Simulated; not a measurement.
# BFGaH3: single points with varied inputs

How do the results and run time of BFGaH3 respond when the settings are drawn wide?

Program: an electronic-structure code, Gaussian basis. Level of theory: the settings change from run to run. These are calculated values, not measurements.

## (1) The relaxed structure

An earlier PBE0-D4 in a triple-zeta def2 set relaxation fixed the geometry.

SMILES `[BH2][GaH][F]`, 6 atoms, charge 0, spin multiplicity 1.

Atoms are counted from 1 here; the program's logs count them from 0.

Bond lengths: B1–Ga2 2.080 Å, B1–H4 1.196 Å, B1–H5 1.196 Å, Ga2–F3 1.771 Å, Ga2–H6 1.565 Å. Angles: Ga2–B1–H4 121.5°, Ga2–B1–H5 121.5°, H4–B1–H5 117.0°, B1–Ga2–F3 113.0°, B1–Ga2–H6 135.5°, F3–Ga2–H6 111.6°.

As a file:

```xyz
6
charge 0, multiplicity 1
B    -0.7392    0.4447   -0.7335
Ga    0.6236   -0.2478    0.6764
F     1.1465   -1.9120    0.3731
H    -1.9174    0.3071   -0.5839
H    -0.3794    0.9977   -1.7306
H     1.3079    0.3463    1.9523
```

## (2) PBE-QIDH/def2-TZVP

This run has unrestricted orbitals.

Input file in.yaml:

```yaml
crystal:
  periodic: [false, false, false]
  atoms:
    - {symbol: B, position_ang: [-0.739223, 0.444678, -0.733500]}
    - {symbol: Ga, position_ang: [0.623620, -0.247761, 0.676448]}
    - {symbol: F, position_ang: [1.146533, -1.912032, 0.373115]}
    - {symbol: H, position_ang: [-1.917411, 0.307059, -0.583882]}
    - {symbol: H, position_ang: [-0.379439, 0.997716, -1.730597]}
    - {symbol: H, position_ang: [1.307918, 0.346338, 1.952316]}
basis:
  gaussian: {orbitals: def2-TZVP}
magnetization: {spin_polarized: true, initial_magnetization: 0}
hamiltonian: {xc: {name: PBE-QIDH}}
output: {forces: true}
```

On the command line:

```bash
dft run in.yaml --threads 2 --pin off --events-out ev --progress --plain --max-ram 4352MiB
```

Log, cut to the lines that bear on the results:

```text
Functional definition: PBE-QIDH
  name "PBE-QIDH"
  cite "Brémond, Sancho-García, Pérez-Jiménez & Adamo, J. Chem. Phys. 141, 031101 (2014) doi:10.1063/1.4890314"
  cite "Perdew, Burke & Ernzerhof, Phys. Rev. Lett. 77, 3865 (1996) doi:10.1103/PhysRevLett.77.3865"
[...]
876 factors; integrals over basis functions are off by at most 1.0e-3 eV
[...]
mean field -55795.18108997 eV, -2050.4350857242 hartree, gradient 9.0e-6 eV, S^2 0.000000; 0 other end points of the search recorded, 0 dependent functions left out
11 core orbitals not correlated: weight in the atoms' cores, before any rotation towards them, 1.000 or more for the frozen orbitals, at most 0.000 for the correlated occupied ones
reference -55795.18110260 eV, -2050.4350861883 hartree; 13, 13 occupied and 104, 104 virtual orbitals, 876 factors
second order -17.40913004 eV of doubles, -0.00000000 eV of singles
[...]
Total energy: -55800.98414594 eV, -2050.6483440979 hartree
Atom 0 at    -0.739223     0.444678    -0.733500 Å, force    -0.057662     0.052781    -0.046337 eV/Å
Atom 1 at     0.623620    -0.247761     0.676448 Å, force     0.143980    -0.233182     0.051977 eV/Å
Atom 2 at     1.146533    -1.912032     0.373115 Å, force    -0.084968     0.267546     0.047832 eV/Å
Atom 3 at    -1.917411     0.307059    -0.583882 Å, force     0.112000     0.010802    -0.022117 eV/Å
Atom 4 at    -0.379439     0.997716    -1.730597 Å, force    -0.040125    -0.057277     0.091165 eV/Å
Atom 5 at     1.307918     0.346338     1.952316 Å, force    -0.073223    -0.040670    -0.122520 eV/Å
Dipole moment:    -0.243565     0.498425    -0.025671 e Å
```

Wall time 9 s (2 threads of Arm Neoverse V2, shared host); peak memory 0.44 GiB.

Largest force 0.285 eV/Å, dipole 2.67 D, ⟨S²⟩ 0.000.

## (3) revPBE/x2c-TZVPPall

Set apart from the defaults: high accuracy.

in.yaml: that of step 2 with these lines changed.

```diff
@@ -10,5 +10,4 @@
 basis:
-  gaussian: {orbitals: def2-TZVP}
-magnetization: {spin_polarized: true, initial_magnetization: 0}
-hamiltonian: {xc: {name: PBE-QIDH}}
-output: {forces: true}
+  gaussian: {orbitals: x2c-TZVPPall}
+hamiltonian: {xc: {name: revPBE}}
+accuracy: high
```

Same command.

Log:

```text
Functional definition: revPBE
  name "revPBE"
  cite "Zhang & Yang, Phys. Rev. Lett. 80, 890 (1998) doi:10.1103/PhysRevLett.80.890"
  cite "Perdew, Burke & Ernzerhof, Phys. Rev. Lett. 77, 3865 (1996) doi:10.1103/PhysRevLett.77.3865"
  parameter kappa = 1.245
  parameter beta = 0.06672455060314922
  exchange = pbe_x(kappa = kappa, mu = beta*pi^2/3)
  correlation = pbe_c(beta = beta)
2492 factors; integrals over basis functions are off by at most 5.9e-9 eV
mean field evaluation 1: about -56332.0708 eV, gradient 5.7e1 eV
mean field evaluation 2: about -56286.1622 eV, gradient 1.8e2 eV
mean field evaluation 4: about -56337.0005 eV, gradient 1.3e1 eV
mean field evaluation 8: about -56337.1597 eV, gradient 3.4e-1 eV
mean field evaluation 16: about -56337.1600 eV, gradient 1.5e-5 eV
mean field -56337.15997848 eV, -2070.3524425105 hartree, gradient 9.7e-8 eV, S^2 0.000000; 0 other end points of the search recorded, 0 dependent functions left out
reference -56337.15998330 eV, -2070.3524426876 hartree; 24, 24 occupied and 128, 128 virtual orbitals, 2492 factors
Total energy: -56337.15998330 eV, -2070.3524426876 hartree
Relativity: scalar
```

Wall time 4.9 s (2 threads of Arm Neoverse V2, shared host); peak memory 0.45 GiB.

## (4) wB97/def2-mTZVPP

in.yaml: that of step 3 with these lines changed.

```diff
@@ -10,4 +10,4 @@
 basis:
-  gaussian: {orbitals: x2c-TZVPPall}
-hamiltonian: {xc: {name: revPBE}}
-accuracy: high
+  gaussian: {orbitals: def2-mTZVPP}
+hamiltonian: {xc: {name: wB97}}
+output: {forces: true}
```

Same command.

Log, cut to the lines that bear on the results:

```text
Functional definition: wB97
  name "wB97"
  cite "Chai & Head-Gordon, J. Chem. Phys. 128, 084106 (2008) doi:10.1063/1.2834918"
  cite "Becke, J. Chem. Phys. 107, 8554 (1997) doi:10.1063/1.475007"
[...]
  # The coefficients of nought are those of the uniform gas.
[...]
      + integral(e_c_pw_opposite_spin*poly(b97_u_opposite, 1, cos1, cos2, cos3, cos4))
875 factors; their error is unknown
302 factors; integrals over basis functions are off by at most 2.2e-5 eV
[...]
mean field -55824.80520684 eV, -2051.5237519392 hartree, gradient 1.2e-5 eV, S^2 0.000000; 0 other end points of the search recorded, 0 dependent functions left out
[...]
reference -55824.80519507 eV, -2051.5237515067 hartree; 24, 24 occupied and 70, 70 virtual orbitals, 875 factors
Total energy: -55824.80519507 eV, -2051.5237515067 hartree
Atom 0 at    -0.739223     0.444678    -0.733500 Å, force     0.045647     0.002686     0.061951 eV/Å
Atom 1 at     0.623620    -0.247761     0.676448 Å, force    -0.012762     0.300190     0.163726 eV/Å
Atom 2 at     1.146533    -1.912032     0.373115 Å, force     0.072992    -0.230059    -0.040698 eV/Å
Atom 3 at    -1.917411     0.307059    -0.583882 Å, force    -0.028356    -0.011782     0.000388 eV/Å
Atom 4 at    -0.379439     0.997716    -1.730597 Å, force     0.009837     0.005607    -0.028237 eV/Å
Atom 5 at     1.307918     0.346338     1.952316 Å, force    -0.087357    -0.066642    -0.157130 eV/Å
Dipole moment:    -0.240486     0.508959    -0.015203 e Å
```

Wall time 2.7 s (2 threads of Arm Neoverse V2, shared host).

Largest force 0.342 eV/Å, dipole 2.70 D.

## (5) wB97X/def2-mTZVPP

Set apart from the defaults: atoms shaken by 0.03 Å, a grid of angular degree 47, a point charge of 2.00 e beside it, the search for lower states set to full.

Input file in.yaml:

```yaml
crystal:
  periodic: [false, false, false]
  atoms:
    - {symbol: B, position_ang: [-0.743973, 0.411834, -0.749351]}
    - {symbol: Ga, position_ang: [0.617847, -0.276991, 0.701600]}
    - {symbol: F, position_ang: [1.130239, -1.944626, 0.396333]}
    - {symbol: H, position_ang: [-1.876608, 0.342379, -0.589255]}
    - {symbol: H, position_ang: [-0.355891, 0.991436, -1.760415]}
    - {symbol: H, position_ang: [1.331484, 0.372969, 1.955197]}
basis:
  gaussian: {orbitals: def2-mTZVPP, final_grid: {core_spheres: 20, valence_spheres: 16, degree: 47}, point_charges: [{charge: 2.00, position_ang: [5.145, 0.131, -0.525]}]}
hamiltonian: {xc: {name: wB97X}}
scf: {lower_state_search: full}
output: {forces: true}
```

The command is unchanged.

Log, cut to the lines that bear on the results:

```text
Functional definition: wB97X
  name "wB97X"
  cite "Chai & Head-Gordon, J. Chem. Phys. 128, 084106 (2008) doi:10.1063/1.2834918"
  cite "Becke, J. Chem. Phys. 107, 8554 (1997) doi:10.1063/1.475007"
[...]
  # The coefficients of nought are those of the uniform gas.
[...]
      + exact_x_lr(omega)
[...]
      + integral(e_c_pw_opposite_spin*poly(b97_u_opposite, 1, cos1, cos2, cos3, cos4))
862 factors; integrals over basis functions are off by at most 9.3e-4 eV
207 factors; integrals over basis functions are off by at most 8.2e-6 eV
[...]
mean field -55821.88371346 eV, -2051.4163890377 hartree, gradient 6.1e-5 eV, S^2 0.000000; 0 other end points of the search recorded, 0 dependent functions left out
[...]
reference -55821.88367603 eV, -2051.4163876623 hartree; 24, 24 occupied and 70, 70 virtual orbitals, 862 factors
Total energy: -55821.88367603 eV, -2051.4163876623 hartree
Atom 0 at    -0.743973     0.411834    -0.749351 Å, force     1.583424     0.692072    -0.567583 eV/Å
Atom 1 at     0.617847    -0.276991     0.701600 Å, force    -1.161655     0.397984     0.068617 eV/Å
Atom 2 at     1.130239    -1.944626     0.396333 Å, force     0.736632    -0.081778    -0.072441 eV/Å
Atom 3 at    -1.876608     0.342379    -0.589255 Å, force    -1.165333    -0.213180     0.199797 eV/Å
Atom 4 at    -0.355891     0.991436    -1.760415 Å, force    -0.181843    -0.450922     0.561565 eV/Å
Atom 5 at     1.331484     0.372969     1.955197 Å, force     0.272323    -0.163740    -0.273451 eV/Å
Dipole moment:    -0.648491     0.482699     0.007957 e Å
```

Run time: 2.8 s. Hardware: 2 threads of Arm Neoverse V2, shared host.

Largest force 1.819 eV/Å, dipole 3.88 D.

## (6) LC-wPBE/STO-3G

Options: unrestricted orbitals, high accuracy.

Input file in.yaml:

```yaml
crystal:
  periodic: [false, false, false]
  atoms:
    - {symbol: B, position_ang: [-0.739223, 0.444678, -0.733500]}
    - {symbol: Ga, position_ang: [0.623620, -0.247761, 0.676448]}
    - {symbol: F, position_ang: [1.146533, -1.912032, 0.373115]}
    - {symbol: H, position_ang: [-1.917411, 0.307059, -0.583882]}
    - {symbol: H, position_ang: [-0.379439, 0.997716, -1.730597]}
    - {symbol: H, position_ang: [1.307918, 0.346338, 1.952316]}
basis:
  gaussian: {orbitals: STO-3G}
magnetization: {spin_polarized: true, initial_magnetization: 0}
hamiltonian: {xc: {name: LC-wPBE}}
accuracy: high
```

The command is unchanged.

Log, cut to the lines that bear on the results:

```text
Functional definition: LC-wPBE
  name "LC-wPBE"
  cite "Vydrov & Scuseria, J. Chem. Phys. 125, 234109 (2006) doi:10.1063/1.2409292"
  cite "Heyd & Scuseria, J. Chem. Phys. 120, 7274 (2004) doi:10.1063/1.1668634"
  cite "Ernzerhof & Perdew, J. Chem. Phys. 109, 3313 (1998) doi:10.1063/1.476928"
  cite "Perdew, Burke & Ernzerhof, Phys. Rev. Lett. 77, 3865 (1996) doi:10.1103/PhysRevLett.77.3865"
  parent pbe
[...]
501 factors; integrals over basis functions are off by at most 2.9e-8 eV
229 factors; integrals over basis functions are off by at most 1.4e-9 eV
[...]
mean field -55145.75396247 eV, -2026.5690789861 hartree, gradient 4.5e-8 eV, S^2 0.245055; 9 other end points of the search recorded, 0 dependent functions left out
reference -55145.75396247 eV, -2026.5690789861 hartree; 24, 24 occupied and 7, 7 virtual orbitals, 501 factors
Total energy: -55145.75396247 eV, -2026.5690789861 hartree
```

Wall time 8 s (2 threads of Arm Neoverse V2, shared host).

⟨S²⟩ 0.245. The spin excess of 0.25 shows a contaminated determinant.

## (7) B97M-V/cc-pVDZ

Set apart from the defaults: density fitting with cc-pVTZ-jkfit, finite nuclei.

in.yaml: that of step 6 with these lines changed.

```diff
@@ -10,5 +10,3 @@
 basis:
-  gaussian: {orbitals: STO-3G}
-magnetization: {spin_polarized: true, initial_magnetization: 0}
-hamiltonian: {xc: {name: LC-wPBE}}
-accuracy: high
+  gaussian: {orbitals: cc-pVDZ, fitting: {mean_field: cc-pVTZ-jkfit}, nuclear_model: gaussian}
+hamiltonian: {xc: {name: B97M-V}}
```

Same command.

Log, cut to the lines that bear on the results:

```text
Functional definition: B97M-V
  name "B97M-V"
  cite "Mardirossian & Head-Gordon, J. Chem. Phys. 142, 074111 (2015) doi:10.1063/1.4907719"
  cite "Becke, J. Chem. Phys. 107, 8554 (1997) doi:10.1063/1.475007"
  cite "Vydrov & Van Voorhis, J. Chem. Phys. 133, 244103 (2010) doi:10.1063/1.3521275"
  # Of w^i u^j: cxij and so on, Table III.
[...]
  gx(w, u) = cx00 + cx01*u + cx02*u^2 + (cx10 + cx11*u)*w
  gss(w, u) = css00 + css02*u^2 + css10*w + (css32*w^3 + css42*w^4)*u^2
  gos(w, u) = cos00 + cos01*u + cos03*u^3 + cos10*w + cos32*w^3*u^2
[...]
      + integral(e_c_pw_mod_opposite_spin*gos(b97_w_opposite, b97_u_opposite)) + vv10(b, c)
455 factors; integrals over basis functions are off by at most 1.6e-1 eV
[...]
mean field -55807.93749885 eV, -2050.9038751040 hartree, gradient 3.8e-5 eV, S^2 0.000000; 0 other end points of the search recorded, 0 dependent functions left out
reference -55807.93755708 eV, -2050.9038772440 hartree; 24, 24 occupied and 46, 46 virtual orbitals, 455 factors
Total energy: -55807.93755708 eV, -2050.9038772440 hartree
```

It took 2.9 s on 2 threads of Arm Neoverse V2, shared host.

## (8) CCSD(T)/def2-mTZVPP

Set apart from the defaults: atoms shaken by 0.03 Å.

Input file in.yaml:

```yaml
crystal:
  periodic: [false, false, false]
  atoms:
    - {symbol: B, position_ang: [-0.734428, 0.457113, -0.757507]}
    - {symbol: Ga, position_ang: [0.645540, -0.320847, 0.713167]}
    - {symbol: F, position_ang: [1.140710, -1.856990, 0.332038]}
    - {symbol: H, position_ang: [-1.913293, 0.328882, -0.585979]}
    - {symbol: H, position_ang: [-0.439838, 0.987393, -1.766579]}
    - {symbol: H, position_ang: [1.268583, 0.327338, 1.927816]}
basis:
  gaussian: {orbitals: def2-mTZVPP}
hamiltonian: {xc: {name: HF}}
correlation: {method: ccsd_t}
```

Launched as before.

Log, cut to the lines that bear on the results:

```text
Functional definition: HF
  name "HF"
  cite "Fock, Z. Phys. 61, 126 (1930) doi:10.1007/BF01340294"
  parent pbe
[...]
862 factors; integrals over basis functions are off by at most 1.0e-3 eV
[...]
mean field -55760.45495429 eV, -2049.1589237763 hartree, gradient 6.3e-7 eV, S^2 0.000000; 0 other end points of the search recorded, 0 dependent functions left out
11 core orbitals not correlated: weight in the atoms' cores, before any rotation towards them, 1.000 or more for the frozen orbitals, at most 0.000 for the correlated occupied ones
reference -55760.45495429 eV, -2049.1589237763 hartree; 13, 13 occupied and 70, 70 virtual orbitals, 862 factors
second order -13.32077181 eV of doubles, -0.00000000 eV of singles
cycle   1  -13.23337852 eV  change    8.7e-2 eV  update   1.0e-1
[...]
cycle  10  -13.79210297 eV  change   -2.3e-5 eV  update   1.8e-5
perturbative correction -0.43023557 eV, -0.0158108657 hartree
Total energy: -55774.67729283 eV, -2049.6815850775 hartree
```

It took 4.1 s on 2 threads of Arm Neoverse V2, shared host.

T1 0.014.

## (9) HSE06/def2-SVPD

Options: a point charge of -1.00 e beside it, D4 dispersion.

Input file in.yaml:

```yaml
crystal:
  periodic: [false, false, false]
  atoms:
    - {symbol: B, position_ang: [-0.739223, 0.444678, -0.733500]}
    - {symbol: Ga, position_ang: [0.623620, -0.247761, 0.676448]}
    - {symbol: F, position_ang: [1.146533, -1.912032, 0.373115]}
    - {symbol: H, position_ang: [-1.917411, 0.307059, -0.583882]}
    - {symbol: H, position_ang: [-0.379439, 0.997716, -1.730597]}
    - {symbol: H, position_ang: [1.307918, 0.346338, 1.952316]}
basis:
  gaussian: {orbitals: def2-SVPD, point_charges: [{charge: -1.00, position_ang: [6.221, 0.655, 0.348]}]}
hamiltonian: {xc: {name: HSE06}, dispersion: d4}
```

Same command.

Log, cut to the lines that bear on the results:

```text
Functional definition: HSE06
  name "HSE06"
  cite "Heyd, Scuseria & Ernzerhof, J. Chem. Phys. 118, 8207 (2003) doi:10.1063/1.1564060"
  cite "Krukau, Vydrov, Izmaylov & Scuseria, J. Chem. Phys. 125, 224106 (2006) doi:10.1063/1.2404663"
  cite "Heyd & Scuseria, J. Chem. Phys. 120, 7274 (2004) doi:10.1063/1.1668634"
  cite "Ernzerhof & Perdew, J. Chem. Phys. 109, 3313 (1998) doi:10.1063/1.476928"
  cite "Perdew, Burke & Ernzerhof, Phys. Rev. Lett. 77, 3865 (1996) doi:10.1103/PhysRevLett.77.3865"
  parent pbe
[...]
  # The whole range is PBE's own exchange, as in plane waves. The composition of these papers is wPBEh.
[...]
986 factors; their error is unknown
120 factors; integrals over basis functions are off by at most 6.2e-7 eV
[...]
mean field -55799.91063807 eV, -2050.6088934113 hartree, gradient 6.2e-5 eV, S^2 0.000000; 0 other end points of the search recorded, 0 dependent functions left out
reference -55799.91067895 eV, -2050.6088949137 hartree; 24, 24 occupied and 81, 81 virtual orbitals, 986 factors
Total energy: -55799.97458326 eV, -2050.6112433534 hartree
```

Run time: 1.4 s. Hardware: 2 threads of Arm Neoverse V2, shared host.

## (10) r2SCANh/def2-mTZVPP

This run has D4 dispersion, high accuracy, the search for lower states set to full.

in.yaml: that of step 9 with these lines changed.

```diff
@@ -10,3 +10,5 @@
 basis:
-  gaussian: {orbitals: def2-SVPD, point_charges: [{charge: -1.00, position_ang: [6.221, 0.655, 0.348]}]}
-hamiltonian: {xc: {name: HSE06}, dispersion: d4}
+  gaussian: {orbitals: def2-mTZVPP}
+hamiltonian: {xc: {name: r2SCANh}, dispersion: d4}
+accuracy: high
+scf: {lower_state_search: full}
```

The command is unchanged.

Log, cut to the lines that bear on the results:

```text
Functional definition: r2SCANh
  name "r2SCANh"
  cite "Bursch, Neugebauer, Ehlert & Grimme, J. Chem. Phys. 156, 134105 (2022) doi:10.1063/5.0086040"
  cite "Furness, Kaplan, Ning, Perdew & Sun, J. Phys. Chem. Lett. 11, 8208 (2020) doi:10.1021/acs.jpclett.0c02405"
  cite "Furness, Kaplan, Ning, Perdew & Sun, J. Phys. Chem. Lett. 11, 9248 (2020) doi:10.1021/acs.jpclett.0c03077"
  parent r2scan
[...]
1865 factors; integrals over basis functions are off by at most 5.7e-9 eV
[...]
mean field -55818.69475818 eV, -2051.2991970930 hartree, gradient 3.3e-8 eV, S^2 0.000000; 0 other end points of the search recorded, 0 dependent functions left out
reference -55818.69475917 eV, -2051.2991971292 hartree; 24, 24 occupied and 70, 70 virtual orbitals, 1865 factors
Total energy: -55818.71442267 eV, -2051.2999197496 hartree
```

Wall time 6.5 s (2 threads of Arm Neoverse V2, shared host).

## (11) The runs in one table

```tsv
level	charge	multiplicity	geometry	functions	energy (eV)	time
PBE-QIDH/def2-TZVP	0	1	relaxed	128	-55800.984	9 s
revPBE/x2c-TZVPPall	0	1	relaxed	152	-56337.160	4.9 s
wB97/def2-mTZVPP	0	1	relaxed	94	-55824.805	2.7 s
wB97X/def2-mTZVPP	0	1	shaken, point charge	94	-55821.884	2.8 s
LC-wPBE/STO-3G	0	1	relaxed	31	-55145.754	8 s
B97M-V/cc-pVDZ	0	1	relaxed	70	-55807.938	2.9 s
CCSD(T)/def2-mTZVPP	0	1	shaken	94	-55774.677	4.1 s
HSE06/def2-SVPD	0	1	relaxed, point charge	105	-55799.975	1.4 s
r2SCANh/def2-mTZVPP	0	1	relaxed	94	-55818.714	6.5 s
```

## (12) Results

| quantity | value |
| --- | --- |
| runs | 9 |
| quickest | HSE06/def2-SVPD, 1.4 s |
| slowest | PBE-QIDH/def2-TZVP, 9 s |
| spread of total energies, same state and geometry | 1191.4 eV |
| dipole, same state and geometry | 2.67 to 2.70 D |

PBE-QIDH/def2-TZVP took 7 times as long as HSE06/def2-SVPD. The jobs differ in tasks and options as well as level. The totals spread over 1191 eV; they can't be compared across methods or bases. Some of these runs are scalar-relativistic and others not, which shifts the totals of all-electron atoms past neon by eV; core potentials, where a basis has them, take the core out of the total altogether. At the PBE0-D4/def2-TZVP geometry and in the same state, runs without warnings or point charges leave forces up to 0.34 eV/Å (wB97/def2-mTZVPP).
